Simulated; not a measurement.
**The first electron to leave Np¹²⁺**

Aim: remove one electron from each of the outer sub-shells of Np¹²⁺ ([Hg] 6p(1/2: 1, 3/2: 0)) in turn, let the ion relax, and find the cheapest removal. The parent's configuration is the lowest that an earlier search found at this level.

The numbers are computed with a radial shooting solver on a logarithmic mesh, Libxc functionals (Dirac Kohn-Sham, PBE, spin-unpolarised, spherical densities, finite nucleus), except any that are marked as measured or tabulated.

7 further runs of the same task are left out: 1 that didn't finish, 6 set aside as unsound or not needed.

## (1) Starting point

| Quantity | Value |
| --- | --- |
| element | neptunium (Z = 93) |
| charge | +12 |
| electrons | 81 |
| configuration | [Hg] 6p(1/2: 1, 3/2: 0) |
| nuclear rms radius | 5.7436 fm |

In the logs a row gives level, spin channel, occupation and eigenvalue; Etot, Ekin, Encl (electron-nucleus), Eh (Hartree) and Exc are energies, all in hartree; err is the last residual, it the number of iterations.

A shell typed twice in an input gives the lower j, then the higher j.

## (2) The parent, Np¹²⁺

The parent was computed earlier with the same settings: E = -28824.722966 hartree. Its outer levels (eV):

| level | occupation | energy (eV) |
| --- | --- | --- |
| 5s1/2 | 2 | -509.95 |
| 5p1/2 | 2 | -446.39 |
| 5p3/2 | 4 | -386.10 |
| 5d3/2 | 4 | -291.08 |
| 5d5/2 | 6 | -281.62 |
| 6s1/2 | 2 | -212.02 |
| 6p1/2 | 1 | -188.91 |
| 6p3/2 | 0 | -172.41 |

## (3) Remove 6p1/2: [Hg]

The run's settings:

```text
Z 93
configuration [Hg]
relativity Dirac
functional pbe,pbe
spin unpolarised
j_filling energy
nucleus finite rms 5.7436 fm
c 137.035999084
```

The program printed:

```text
1s1/2   1   2.0000       -4371.30969394
2s1/2   1   2.0000        -826.22274180
2p1/2   1   2.0000        -798.14671772
2p3/2   1   4.0000        -649.72921577
3s1/2   1   2.0000        -215.20845761
3p1/2   1   2.0000        -202.23845817
3p3/2   1   4.0000        -167.94152945
3d3/2   1   4.0000        -147.15406413
3d5/2   1   6.0000        -140.23496152
4s1/2   1   2.0000         -60.97928827
4p1/2   1   2.0000         -55.07659865
4p3/2   1   4.0000         -46.06998601
4d3/2   1   4.0000         -36.60646051
4d5/2   1   6.0000         -34.95279505
4f5/2   1   6.0000         -22.51904749
4f7/2   1   8.0000         -22.08268884
5s1/2   1   2.0000         -19.48592413
5p1/2   1   2.0000         -17.14783559
5p3/2   1   4.0000         -14.92336753
5d3/2   1   4.0000         -11.42028091
5d5/2   1   6.0000         -11.06911471
6s1/2   1   2.0000          -8.42018848
Etot -28817.4758115328
Ekin 35454.43758571545
Encl -73884.27092674082
Eh 10092.690682754896
Exc -480.3331532623256
err 1.275580755761544e-09
it 15
```

E − E(parent) = 197.21 eV.

## (4) Remove 6s1/2: [Xe] 4f14 5d10 6s1 6p(1/2: 1, 3/2: 0)

Changes since step 3:

```diff
@@ -1,3 +1,3 @@
 Z 93
-configuration [Hg]
+configuration [Xe] 4f14 5d10 6s1 6p1 6p0
 relativity Dirac
```

The program printed:

```text
1s1/2   1   2.0000       -4371.33684335
2s1/2   1   2.0000        -826.25343202
2p1/2   1   2.0000        -798.17626464
2p3/2   1   4.0000        -649.75964442
3s1/2   1   2.0000        -215.24158272
3p1/2   1   2.0000        -202.27137267
3p3/2   1   4.0000        -167.97469932
3d3/2   1   4.0000        -147.18719297
3d5/2   1   6.0000        -140.26818347
4s1/2   1   2.0000         -61.01299064
4p1/2   1   2.0000         -55.11026570
4p3/2   1   4.0000         -46.10354178
4d3/2   1   4.0000         -36.64005063
4d5/2   1   6.0000         -34.98635231
4f5/2   1   6.0000         -22.55273915
4f7/2   1   8.0000         -22.11636475
5s1/2   1   2.0000         -19.51768290
5p1/2   1   2.0000         -17.17922301
5p3/2   1   4.0000         -14.95359467
5d3/2   1   4.0000         -11.44894414
5d5/2   1   6.0000         -11.09728695
6s1/2   1   1.0000          -8.43851497
6p1/2   1   1.0000          -7.57071755
6p3/2   1   0.0000          -6.93598577
Etot -28816.60860025021
Ekin 35453.20546806847
Encl -73879.67730725286
Eh 10090.131736770327
Exc -480.26849783614267
err 1.2733391865040156e-09
it 15
```

E − E(parent) = 220.80 eV.

## (5) Remove 5d5/2: [Xe] 4f14 5d(3/2: 4, 5/2: 5) 6s2 6p(1/2: 1, 3/2: 0)

Changes since step 4:

```diff
@@ -1,3 +1,3 @@
 Z 93
-configuration [Xe] 4f14 5d10 6s1 6p1 6p0
+configuration [Xe] 4f14 5d4 5d5 6s2 6p1 6p0
 relativity Dirac
```

The program printed:

```text
1s1/2   1   2.0000       -4371.63536753
2s1/2   1   2.0000        -826.57835268
2p1/2   1   2.0000        -798.49942256
2p3/2   1   4.0000        -650.08521603
3s1/2   1   2.0000        -215.55103519
3p1/2   1   2.0000        -202.58205731
3p3/2   1   4.0000        -168.28290593
3d3/2   1   4.0000        -147.50064838
3d5/2   1   6.0000        -140.58063231
4s1/2   1   2.0000         -61.30308190
4p1/2   1   2.0000         -55.40064261
4p3/2   1   4.0000         -46.39031117
4d3/2   1   4.0000         -36.92769814
4d5/2   1   6.0000         -35.27285966
4f5/2   1   6.0000         -22.83946977
4f7/2   1   8.0000         -22.40248717
5s1/2   1   2.0000         -19.75584391
5p1/2   1   2.0000         -17.41116171
5p3/2   1   4.0000         -15.16559665
5d3/2   1   4.0000         -11.64328630
5d5/2   1   5.0000         -11.28573818
6s1/2   1   2.0000          -8.54125764
6p1/2   1   1.0000          -7.66376710
6p3/2   1   0.0000          -7.01550937
Etot -28813.906952687314
Ekin 35453.56558444802
Encl -73855.88668460539
Eh 10068.12254955971
Exc -479.70840208965706
err 1.434378421708383e-09
it 15
```

E − E(parent) = 294.32 eV.

## (6) Remove 5d3/2: [Xe] 4f14 5d(3/2: 3, 5/2: 6) 6s2 6p(1/2: 1, 3/2: 0)

Changes since step 5:

```diff
@@ -1,3 +1,3 @@
 Z 93
-configuration [Xe] 4f14 5d4 5d5 6s2 6p1 6p0
+configuration [Xe] 4f14 5d3 5d6 6s2 6p1 6p0
 relativity Dirac
```

The program printed:

```text
1s1/2   1   2.0000       -4371.66790880
2s1/2   1   2.0000        -826.60654752
2p1/2   1   2.0000        -798.52905626
2p3/2   1   4.0000        -650.11362700
3s1/2   1   2.0000        -215.57435491
3p1/2   1   2.0000        -202.60561117
3p3/2   1   4.0000        -168.30609606
3d3/2   1   4.0000        -147.52402276
3d5/2   1   6.0000        -140.60382245
4s1/2   1   2.0000         -61.32416503
4p1/2   1   2.0000         -55.42175559
4p3/2   1   4.0000         -46.41111051
4d3/2   1   4.0000         -36.94843261
4d5/2   1   6.0000         -35.29345698
4f5/2   1   6.0000         -22.85989455
4f7/2   1   8.0000         -22.42284615
5s1/2   1   2.0000         -19.77021774
5p1/2   1   2.0000         -17.42497043
5p3/2   1   4.0000         -15.17756896
5d3/2   1   3.0000         -11.65381370
5d5/2   1   6.0000         -11.29578462
6s1/2   1   2.0000          -8.54539166
6p1/2   1   1.0000          -7.66741155
6p3/2   1   0.0000          -7.01850945
Etot -28813.54916405113
Ekin 35452.48692401554
Encl -73852.89101289824
Eh 10066.528958712432
Exc -479.6740338808632
err 1.440462523856217e-09
it 15
```

E − E(parent) = 304.05 eV.

## (7) What came out

| case | final configuration | Δ-SCF (eV) | −ε of the level emptied (eV) |
| --- | --- | --- | --- |
| remove 6p1/2 | [Hg] | 197.21 | 188.91 |
| remove 6s1/2 | [Xe] 4f14 5d10 6s1 6p(1/2: 1, 3/2: 0) | 220.80 | 212.02 |
| remove 5d5/2 | [Xe] 4f14 5d(3/2: 4, 5/2: 5) 6s2 6p(1/2: 1, 3/2: 0) | 294.32 | 281.62 |
| remove 5d3/2 | [Xe] 4f14 5d(3/2: 3, 5/2: 6) 6s2 6p(1/2: 1, 3/2: 0) | 304.05 | 291.08 |

Removal from 6p1/2 costs least (197.21 eV), ahead of 6s1/2 (220.80 eV). 6p1/2 is also the highest occupied level of the parent. NIST lists 196 eV (theoretical), between the same two configurations. Spin polarisation and multiplet splitting are left out, so open shells lie too high by an amount that depends on their filling.

Run times: 5 timed runs behind this needed 0.15 to 0.16 s of wall time each (median 0.16 s), on one thread (processor not recorded).
